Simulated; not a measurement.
# CH₅BO₂: single points with varied inputs

How do the results and run time of CH₅BO₂ respond when the settings are drawn wide?

Method: the settings change from run to run; program: unnamed code, Gaussian basis.

### 1 The relaxed structure

The structure was relaxed beforehand with PBE0-D4 in a triple-zeta def2 set.

9 atoms, charge 0, spin multiplicity 1.

Atoms are counted from 1 here; the program's logs count them from 0.

Bond lengths: B1–C2 1.545 Å, B1–H5 1.198 Å, B1–H6 1.193 Å, C2–O3 1.566 Å, C2–O4 1.348 Å, C2–H7 1.091 Å, O3–H8 0.964 Å, O4–H9 0.963 Å. Angles: C2–B1–H5 118.4°, C2–B1–H6 118.7°, H5–B1–H6 121.2°, B1–C2–O3 64.5°, B1–C2–O4 121.9°, B1–C2–H7 122.3°, O3–C2–O4 110.5°, O3–C2–H7 106.4°, O4–C2–H7 114.6°, C2–O3–H8 109.2°, C2–O4–H9 110.7°.

### 2 BLYP/cc-pVTZ

Options: charge +1, multiplicity 2, restricted open-shell orbitals, D4 dispersion, high accuracy, the search for lower states set to off.

File in.yaml:

```yaml
crystal:
  periodic: [false, false, false]
  atoms:
    - {symbol: B, position_ang: [0.648766, 0.596908, -0.703491]}
    - {symbol: C, position_ang: [-0.512241, 0.101130, 0.187554]}
    - {symbol: O, position_ang: [0.683292, -0.896112, 0.020428]}
    - {symbol: O, position_ang: [-0.634296, 0.480634, 1.474914]}
    - {symbol: H, position_ang: [0.539809, 0.492643, -1.892396]}
    - {symbol: H, position_ang: [1.486265, 1.294057, -0.218440]}
    - {symbol: H, position_ang: [-1.390273, -0.400247, -0.222926]}
    - {symbol: H, position_ang: [0.445652, -1.569595, -0.626549]}
    - {symbol: H, position_ang: [-1.178472, -0.145618, 1.963807]}
basis:
  gaussian: {orbitals: cc-pVTZ}
total_charge: 1
magnetization: {spin_polarized: false, initial_magnetization: 1}
hamiltonian: {xc: {name: BLYP}, dispersion: d4}
accuracy: high
scf: {lower_state_search: off}
output: {forces: true}
```

Run with:

```
$ dft run in.yaml --threads 2 --pin off --events-out ev --progress --plain --max-ram 4352MiB
```

Output (excerpt; [...] marks lines left out):

```text
Functional definition: BLYP
  name "BLYP"
  cite "Becke, Phys. Rev. A 38, 3098 (1988) doi:10.1103/PhysRevA.38.3098"
  cite "Lee, Yang & Parr, Phys. Rev. B 37, 785 (1988) doi:10.1103/PhysRevB.37.785"
[...]
3448 factors; integrals over basis functions are off by at most 3.5e-9 eV
[...]
mean field -5878.20904913 eV, -216.0201981625 hartree, gradient 3.1e-8 eV, S^2 0.750000; 0 other end points of the search recorded, 0 dependent functions left out
[...]
reference -5878.20910233 eV, -216.0202001172 hartree; 16, 15 occupied and 174, 175 virtual orbitals, 3448 factors
Total energy: -5878.44178201 eV, -216.0287509380 hartree
Atom 0 at     0.648766     0.596908    -0.703491 Å, force     1.617343    -0.978511    -3.066311 eV/Å
Atom 1 at    -0.512241     0.101130     0.187554 Å, force    -2.010714    -0.845209     4.369369 eV/Å
Atom 2 at     0.683292    -0.896112     0.020428 Å, force     0.564164     1.367800    -0.135456 eV/Å
Atom 3 at    -0.634296     0.480634     1.474914 Å, force     1.136234    -0.027151    -1.670564 eV/Å
Atom 4 at     0.539809     0.492643    -1.892396 Å, force     0.365978     0.118463     0.292930 eV/Å
Atom 5 at     1.486265     1.294057    -0.218440 Å, force    -0.152931     0.908793     0.738042 eV/Å
Atom 6 at    -1.390273    -0.400247    -0.222926 Å, force    -0.288201     0.454772    -0.559449 eV/Å
Atom 7 at     0.445652    -1.569595    -0.626549 Å, force    -0.146949    -0.874683    -0.736607 eV/Å
Atom 8 at    -1.178472    -0.145618     1.963807 Å, force    -1.084924    -0.124274     0.768045 eV/Å
Dipole moment:    -0.348463    -0.408469    -0.217548 e Å
Checks for a lower state left out: stability, starts, cluster_reference, orbital_swaps, neighbouring_geometries, increment
```

Run time: 18 s. Hardware: 2 threads of Arm Neoverse V1, shared host; peak memory 0.7 GiB.

Largest force 4.884 eV/Å.

### 3 HSE06/aug-cc-pVTZ

This run has D4 dispersion, high accuracy.

in.yaml: that of step 2 with these lines changed.

```diff
@@ -13,8 +13,4 @@
 basis:
-  gaussian: {orbitals: cc-pVTZ}
-total_charge: 1
-magnetization: {spin_polarized: false, initial_magnetization: 1}
-hamiltonian: {xc: {name: BLYP}, dispersion: d4}
+  gaussian: {orbitals: aug-cc-pVTZ}
+hamiltonian: {xc: {name: HSE06}, dispersion: d4}
 accuracy: high
-scf: {lower_state_search: off}
-output: {forces: true}
```

The command is unchanged.

Output (excerpt; [...] marks lines left out):

```text
Functional definition: HSE06
  name "HSE06"
  cite "Heyd, Scuseria & Ernzerhof, J. Chem. Phys. 118, 8207 (2003) doi:10.1063/1.1564060"
  cite "Krukau, Vydrov, Izmaylov & Scuseria, J. Chem. Phys. 125, 224106 (2006) doi:10.1063/1.2404663"
  cite "Heyd & Scuseria, J. Chem. Phys. 120, 7274 (2004) doi:10.1063/1.1668634"
  cite "Ernzerhof & Perdew, J. Chem. Phys. 109, 3313 (1998) doi:10.1063/1.476928"
  cite "Perdew, Burke & Ernzerhof, Phys. Rev. Lett. 77, 3865 (1996) doi:10.1103/PhysRevLett.77.3865"
  parent pbe
[...]
  # The whole range is PBE's own exchange, as in plane waves. The composition of these papers is wPBEh.
[...]
4590 factors; integrals over basis functions are off by at most 3.3e-9 eV
149 factors; integrals over basis functions are off by at most 1.9e-9 eV
[...]
mean field -5883.19540369 eV, -216.2034433125 hartree, gradient 5.9e-8 eV, S^2 0.000000; 0 other end points of the search recorded, 0 dependent functions left out
reference -5883.19540943 eV, -216.2034435236 hartree; 16, 16 occupied and 283, 283 virtual orbitals, 4590 factors
Total energy: -5883.28754440 eV, -216.2068294212 hartree
```

It took 41 s on 2 threads of Arm Neoverse V1, shared host; peak memory 2.8 GiB.

### 4 PBE0/aug-pcseg-2

This run has D3(BJ) dispersion.

in.yaml: that of step 3 with these lines changed.

```diff
@@ -13,4 +13,4 @@
 basis:
-  gaussian: {orbitals: aug-cc-pVTZ}
-hamiltonian: {xc: {name: HSE06}, dispersion: d4}
-accuracy: high
+  gaussian: {orbitals: aug-pcseg-2}
+hamiltonian: {xc: {name: PBE0}, dispersion: d3bj}
+output: {forces: true}
```

The command is unchanged.

Output (excerpt; [...] marks lines left out):

```text
Functional definition: PBE0
  name "PBE0"
  cite "Adamo & Barone, J. Chem. Phys. 110, 6158 (1999) doi:10.1063/1.478522"
  cite "Perdew, Burke & Ernzerhof, Phys. Rev. Lett. 77, 3865 (1996) doi:10.1103/PhysRevLett.77.3865"
  parent pbe
[...]
1099 factors; their error is unknown
[...]
mean field -5883.61112421 eV, -216.2187207599 hartree, gradient 2.8e-5 eV, S^2 0.000000; 0 other end points of the search recorded, 0 dependent functions left out
[...]
reference -5883.61116845 eV, -216.2187223856 hartree; 16, 16 occupied and 283, 283 virtual orbitals, 1099 factors
Total energy: -5883.71782104 eV, -216.2226417961 hartree
Atom 0 at     0.648766     0.596908    -0.703491 Å, force     0.009352     0.028668    -0.023225 eV/Å
Atom 1 at    -0.512241     0.101130     0.187554 Å, force    -0.008255    -0.021338    -0.058915 eV/Å
Atom 2 at     0.683292    -0.896112     0.020428 Å, force    -0.030937    -0.093159    -0.084389 eV/Å
Atom 3 at    -0.634296     0.480634     1.474914 Å, force    -0.087108    -0.095191     0.085674 eV/Å
Atom 4 at     0.539809     0.492643    -1.892396 Å, force     0.002300    -0.000140     0.029137 eV/Å
Atom 5 at     1.486265     1.294057    -0.218440 Å, force    -0.018757    -0.016041    -0.009149 eV/Å
Atom 6 at    -1.390273    -0.400247    -0.222926 Å, force     0.038244     0.023401     0.026939 eV/Å
Atom 7 at     0.445652    -1.569595    -0.626549 Å, force     0.028514     0.081712     0.085706 eV/Å
Atom 8 at    -1.178472    -0.145618     1.963807 Å, force     0.066646     0.092088    -0.051778 eV/Å
Dipole moment:    -0.524093    -0.641782     0.028723 e Å
```

It took 8.5 s on 2 threads of Arm Neoverse V1, shared host; peak memory 0.83 GiB.

Largest force 0.155 eV/Å, dipole 3.98 D.

### 5 SPW92/def2-TZVP

This run has a grid of angular degree 47, the search for lower states set to off.

in.yaml: that of step 4 with these lines changed.

```diff
@@ -13,4 +13,5 @@
 basis:
-  gaussian: {orbitals: aug-pcseg-2}
-hamiltonian: {xc: {name: PBE0}, dispersion: d3bj}
+  gaussian: {orbitals: def2-TZVP, final_grid: {core_spheres: 20, valence_spheres: 16, degree: 47}}
+hamiltonian: {xc: {name: SPW92}}
+scf: {lower_state_search: off}
 output: {forces: true}
```

Launched as before.

Output (excerpt; [...] marks lines left out):

```text
Functional definition: SPW92
  name "SPW92"
  cite "Dirac, Proc. Camb. Phil. Soc. 26, 376 (1930) doi:10.1017/S0305004100016108"
  cite "Slater, Phys. Rev. 81, 385 (1951) doi:10.1103/PhysRev.81.385"
  cite "Perdew & Wang, Phys. Rev. B 45, 13244 (1992) doi:10.1103/PhysRevB.45.13244"
[...]
871 factors; their error is unknown
[...]
mean field -5842.88732499 eV, -214.7221487422 hartree, gradient 4.7e-6 eV, S^2 0.000000; 0 other end points of the search recorded, 0 dependent functions left out
[...]
reference -5842.88736212 eV, -214.7221501065 hartree; 16, 16 occupied and 138, 138 virtual orbitals, 871 factors
Total energy: -5842.88736212 eV, -214.7221501065 hartree
Atom 0 at     0.648766     0.596908    -0.703491 Å, force    -0.189176    -0.336884     0.227225 eV/Å
Atom 1 at    -0.512241     0.101130     0.187554 Å, force     0.312575     0.243295     0.294325 eV/Å
Atom 2 at     0.683292    -0.896112     0.020428 Å, force     0.206545     0.691156     0.403015 eV/Å
Atom 3 at    -0.634296     0.480634     1.474914 Å, force     0.449334     0.376371    -0.581013 eV/Å
Atom 4 at     0.539809     0.492643    -1.892396 Å, force    -0.031249    -0.018343    -0.168734 eV/Å
Atom 5 at     1.486265     1.294057    -0.218440 Å, force     0.124153     0.102240     0.114289 eV/Å
Atom 6 at    -1.390273    -0.400247    -0.222926 Å, force    -0.294052    -0.172204    -0.158957 eV/Å
Atom 7 at     0.445652    -1.569595    -0.626549 Å, force    -0.184820    -0.465242    -0.488927 eV/Å
Atom 8 at    -1.178472    -0.145618     1.963807 Å, force    -0.393311    -0.420389     0.358777 eV/Å
Dipole moment:    -0.534802    -0.678496     0.056713 e Å
Checks for a lower state left out: stability, starts, cluster_reference, orbital_swaps, neighbouring_geometries, increment
```

It took 1.4 s on 2 threads of Arm Neoverse V1, shared host.

Largest force 0.826 eV/Å, dipole 4.16 D.

### 6 PBE0/aug-cc-pVTZ

This run has high accuracy.

in.yaml: that of step 5 with these lines changed.

```diff
@@ -13,5 +13,4 @@
 basis:
-  gaussian: {orbitals: def2-TZVP, final_grid: {core_spheres: 20, valence_spheres: 16, degree: 47}}
-hamiltonian: {xc: {name: SPW92}}
-scf: {lower_state_search: off}
-output: {forces: true}
+  gaussian: {orbitals: aug-cc-pVTZ}
+hamiltonian: {xc: {name: PBE0}}
+accuracy: high
```

The command is unchanged.

Output:

```text
Functional definition: PBE0
  name "PBE0"
  cite "Adamo & Barone, J. Chem. Phys. 110, 6158 (1999) doi:10.1063/1.478522"
  cite "Perdew, Burke & Ernzerhof, Phys. Rev. Lett. 77, 3865 (1996) doi:10.1103/PhysRevLett.77.3865"
  parent pbe
  parameter a = 0.25
  parameter kappa = 0.804
  parameter beta = 0.06672455060314922
  exchange = (1 - a)*pbe_x(kappa = kappa, mu = beta*pi^2/3) + a*exact_x
  correlation = pbe_c(beta = beta)
4590 factors; integrals over basis functions are off by at most 3.3e-9 eV
mean field evaluation 1: about -5877.4166 eV, gradient 5.6e1 eV
mean field evaluation 2: about -5872.8322 eV, gradient 7.7e1 eV
mean field evaluation 4: about -5883.4689 eV, gradient 3.8e0 eV
mean field evaluation 8: about -5883.4945 eV, gradient 8.8e-2 eV
mean field evaluation 16: about -5883.4945 eV, gradient 2.8e-6 eV
mean field -5883.49452501 eV, -216.2144358184 hartree, gradient 1.9e-8 eV, S^2 0.000000; 0 other end points of the search recorded, 0 dependent functions left out
reference -5883.49452935 eV, -216.2144359777 hartree; 16, 16 occupied and 283, 283 virtual orbitals, 4590 factors
Total energy: -5883.49452935 eV, -216.2144359777 hartree
```

It took 39 s on 2 threads of Arm Neoverse V1, shared host; peak memory 2.7 GiB.

### 7 LC-wPBE/x2c-TZVPPall

in.yaml: that of step 6 with these lines changed.

```diff
@@ -13,4 +13,4 @@
 basis:
-  gaussian: {orbitals: aug-cc-pVTZ}
-hamiltonian: {xc: {name: PBE0}}
-accuracy: high
+  gaussian: {orbitals: x2c-TZVPPall}
+hamiltonian: {xc: {name: LC-wPBE}}
+output: {forces: true}
```

The command is unchanged.

Output (excerpt; [...] marks lines left out):

```text
Functional definition: LC-wPBE
  name "LC-wPBE"
  cite "Vydrov & Scuseria, J. Chem. Phys. 125, 234109 (2006) doi:10.1063/1.2409292"
  cite "Heyd & Scuseria, J. Chem. Phys. 120, 7274 (2004) doi:10.1063/1.1668634"
  cite "Ernzerhof & Perdew, J. Chem. Phys. 109, 3313 (1998) doi:10.1063/1.476928"
  cite "Perdew, Burke & Ernzerhof, Phys. Rev. Lett. 77, 3865 (1996) doi:10.1103/PhysRevLett.77.3865"
  parent pbe
[...]
947 factors; their error is unknown
320 factors; integrals over basis functions are off by at most 2.6e-5 eV
[...]
mean field -5890.27616612 eV, -216.4636565325 hartree, gradient 2.4e-5 eV, S^2 0.000000; 0 other end points of the search recorded, 0 dependent functions left out
[...]
reference -5890.27616613 eV, -216.4636565327 hartree; 16, 16 occupied and 178, 178 virtual orbitals, 947 factors
Total energy: -5890.27616613 eV, -216.4636565327 hartree
Relativity: scalar
Atom 0 at     0.648766     0.596908    -0.703491 Å, force     0.018084    -0.036263     0.027512 eV/Å
Atom 1 at    -0.512241     0.101130     0.187554 Å, force     0.201832    -0.205318    -0.110285 eV/Å
Atom 2 at     0.683292    -0.896112     0.020428 Å, force    -0.241636     0.150093    -0.100532 eV/Å
Atom 3 at    -0.634296     0.480634     1.474914 Å, force    -0.089764    -0.084241     0.113534 eV/Å
Atom 4 at     0.539809     0.492643    -1.892396 Å, force     0.007213    -0.005979     0.047328 eV/Å
Atom 5 at     1.486265     1.294057    -0.218440 Å, force    -0.050908    -0.022472    -0.025812 eV/Å
Atom 6 at    -1.390273    -0.400247    -0.222926 Å, force     0.053892     0.044784     0.028297 eV/Å
Atom 7 at     0.445652    -1.569595    -0.626549 Å, force     0.032377     0.067076     0.080251 eV/Å
Atom 8 at    -1.178472    -0.145618     1.963807 Å, force     0.068908     0.092319    -0.060293 eV/Å
Dipole moment:    -0.542092    -0.658709     0.027674 e Å
```

It took 3.3 s on 2 threads of Arm Neoverse V1, shared host.

Largest force 0.308 eV/Å, dipole 4.10 D.

### 8 CAM-B3LYP/x2c-TZVPPall

in.yaml: that of step 7 with these lines changed.

```diff
@@ -14,3 +14,3 @@
   gaussian: {orbitals: x2c-TZVPPall}
-hamiltonian: {xc: {name: LC-wPBE}}
+hamiltonian: {xc: {name: CAM-B3LYP}}
 output: {forces: true}
```

Same command.

Output (excerpt; [...] marks lines left out):

```text
Functional definition: CAM-B3LYP
  name "CAM-B3LYP"
  cite "Yanai, Tew & Handy, Chem. Phys. Lett. 393, 51 (2004) doi:10.1016/j.cplett.2004.06.011"
  cite "Iikura, Tsuneda, Yanai & Hirao, J. Chem. Phys. 115, 3540 (2001) doi:10.1063/1.1383587"
  cite "Becke, Phys. Rev. A 38, 3098 (1988) doi:10.1103/PhysRevA.38.3098"
  cite "Lee, Yang & Parr, Phys. Rev. B 37, 785 (1988) doi:10.1103/PhysRevB.37.785"
  cite "Vosko, Wilk & Nusair, Can. J. Phys. 58, 1200 (1980) doi:10.1139/p80-159"
[...]
  # Exact exchange under (alpha + beta erf(omega r))/r, Becke's under what is left of 1/r.
[...]
947 factors; their error is unknown
255 factors; integrals over basis functions are off by at most 1.3e-5 eV
[...]
mean field -5891.44504157 eV, -216.5066119127 hartree, gradient 7.4e-6 eV, S^2 0.000000; 0 other end points of the search recorded, 0 dependent functions left out
[...]
Total energy: -5891.44515832 eV, -216.5066162033 hartree
Relativity: scalar
Atom 0 at     0.648766     0.596908    -0.703491 Å, force     0.034470     0.139922    -0.045797 eV/Å
Atom 1 at    -0.512241     0.101130     0.187554 Å, force    -0.013988     0.009153    -0.214525 eV/Å
Atom 2 at     0.683292    -0.896112     0.020428 Å, force    -0.040066    -0.151044    -0.079099 eV/Å
Atom 3 at    -0.634296     0.480634     1.474914 Å, force    -0.082879    -0.068217     0.110653 eV/Å
Atom 4 at     0.539809     0.492643    -1.892396 Å, force     0.021260     0.014425     0.146216 eV/Å
Atom 5 at     1.486265     1.294057    -0.218440 Å, force    -0.113143    -0.076323    -0.070849 eV/Å
Atom 6 at    -1.390273    -0.400247    -0.222926 Å, force     0.100348     0.065511     0.066559 eV/Å
Atom 7 at     0.445652    -1.569595    -0.626549 Å, force     0.054245    -0.001707     0.074850 eV/Å
Atom 8 at    -1.178472    -0.145618     1.963807 Å, force     0.039752     0.068281     0.011993 eV/Å
Dipole moment:    -0.542280    -0.645392     0.022806 e Å
```

It took 4 s on 2 threads of Arm Neoverse V1, shared host; peak memory 0.41 GiB.

Largest force 0.215 eV/Å, dipole 4.05 D.

### 9 B3LYP5/6-31++G**

This run has high accuracy.

in.yaml: that of step 8 with these lines changed.

```diff
@@ -13,4 +13,5 @@
 basis:
-  gaussian: {orbitals: x2c-TZVPPall}
-hamiltonian: {xc: {name: CAM-B3LYP}}
+  gaussian: {orbitals: "6-31++G**"}
+hamiltonian: {xc: {name: B3LYP5}}
+accuracy: high
 output: {forces: true}
```

The command is unchanged.

Output (excerpt; [...] marks lines left out):

```text
Functional definition: B3LYP5
  name "B3LYP5"
  cite "Stephens, Devlin, Chabalowski & Frisch, J. Phys. Chem. 98, 11623 (1994) doi:10.1021/j100096a001"
  cite "Becke, Phys. Rev. A 38, 3098 (1988) doi:10.1103/PhysRevA.38.3098"
  cite "Lee, Yang & Parr, Phys. Rev. B 37, 785 (1988) doi:10.1103/PhysRevB.37.785"
  cite "Vosko, Wilk & Nusair, Can. J. Phys. 58, 1200 (1980) doi:10.1139/p80-159"
[...]
2291 factors; integrals over basis functions are off by at most 3.5e-9 eV
[...]
mean field -5885.10941494 eV, -216.2737819286 hartree, gradient 5.5e-8 eV, S^2 0.000000; 0 other end points of the search recorded, 0 dependent functions left out
[...]
reference -5885.10945920 eV, -216.2737835551 hartree; 16, 16 occupied and 90, 90 virtual orbitals, 2291 factors
Total energy: -5885.10945920 eV, -216.2737835551 hartree
Atom 0 at     0.648766     0.596908    -0.703491 Å, force     0.185837     0.407368    -0.213440 eV/Å
Atom 1 at    -0.512241     0.101130     0.187554 Å, force    -0.290057     0.144447    -0.378173 eV/Å
Atom 2 at     0.683292    -0.896112     0.020428 Å, force     0.298233    -0.350963     0.177694 eV/Å
Atom 3 at    -0.634296     0.480634     1.474914 Å, force     0.033227     0.283755     0.358848 eV/Å
Atom 4 at     0.539809     0.492643    -1.892396 Å, force     0.009465     0.006013     0.016418 eV/Å
Atom 5 at     1.486265     1.294057    -0.218440 Å, force    -0.015289    -0.005703    -0.028715 eV/Å
Atom 6 at    -1.390273    -0.400247    -0.222926 Å, force    -0.081421    -0.032198    -0.003079 eV/Å
Atom 7 at     0.445652    -1.569595    -0.626549 Å, force     0.008918    -0.300521    -0.160684 eV/Å
Atom 8 at    -1.178472    -0.145618     1.963807 Å, force    -0.148914    -0.152198     0.231132 eV/Å
Dipole moment:    -0.562783    -0.662665     0.000383 e Å
```

It took 6.5 s on 2 threads of Arm Neoverse V1, shared host.

Largest force 0.498 eV/Å, dipole 4.18 D.

### 10 All runs side by side

```
                 level  charge  multiplicity  geometry  functions  energy (eV)   time
          BLYP/cc-pVTZ       1             2   relaxed        190    -5878.442   18 s
     HSE06/aug-cc-pVTZ       0             1   relaxed        299    -5883.288   41 s
      PBE0/aug-pcseg-2       0             1   relaxed        299    -5883.718  8.5 s
       SPW92/def2-TZVP       0             1   relaxed        154    -5842.887  1.4 s
      PBE0/aug-cc-pVTZ       0             1   relaxed        299    -5883.495   39 s
  LC-wPBE/x2c-TZVPPall       0             1   relaxed        194    -5890.276  3.3 s
CAM-B3LYP/x2c-TZVPPall       0             1   relaxed        194    -5891.445    4 s
      B3LYP5/6-31++G**       0             1   relaxed        106    -5885.109  6.5 s
```

### 11 Outcome

| quantity | value |
| --- | --- |
| runs | 8 |
| quickest | SPW92/def2-TZVP, 1.4 s |
| slowest | HSE06/aug-cc-pVTZ, 41 s |
| spread of total energies, same state and geometry | 48.6 eV |
| dipole, same state and geometry | 3.98 to 4.18 D |

Run time spans a factor of 28, from SPW92/def2-TZVP to HSE06/aug-cc-pVTZ. The jobs differ in tasks and options as well as level. The totals spread over 49 eV; they can't be compared across methods or bases. At the PBE0-D4/def2-TZVP geometry and in the same state, runs without warnings or point charges leave forces up to 0.83 eV/Å (SPW92/def2-TZVP). At that geometry and state the dipole changes by 5 % between the lowest and highest value.
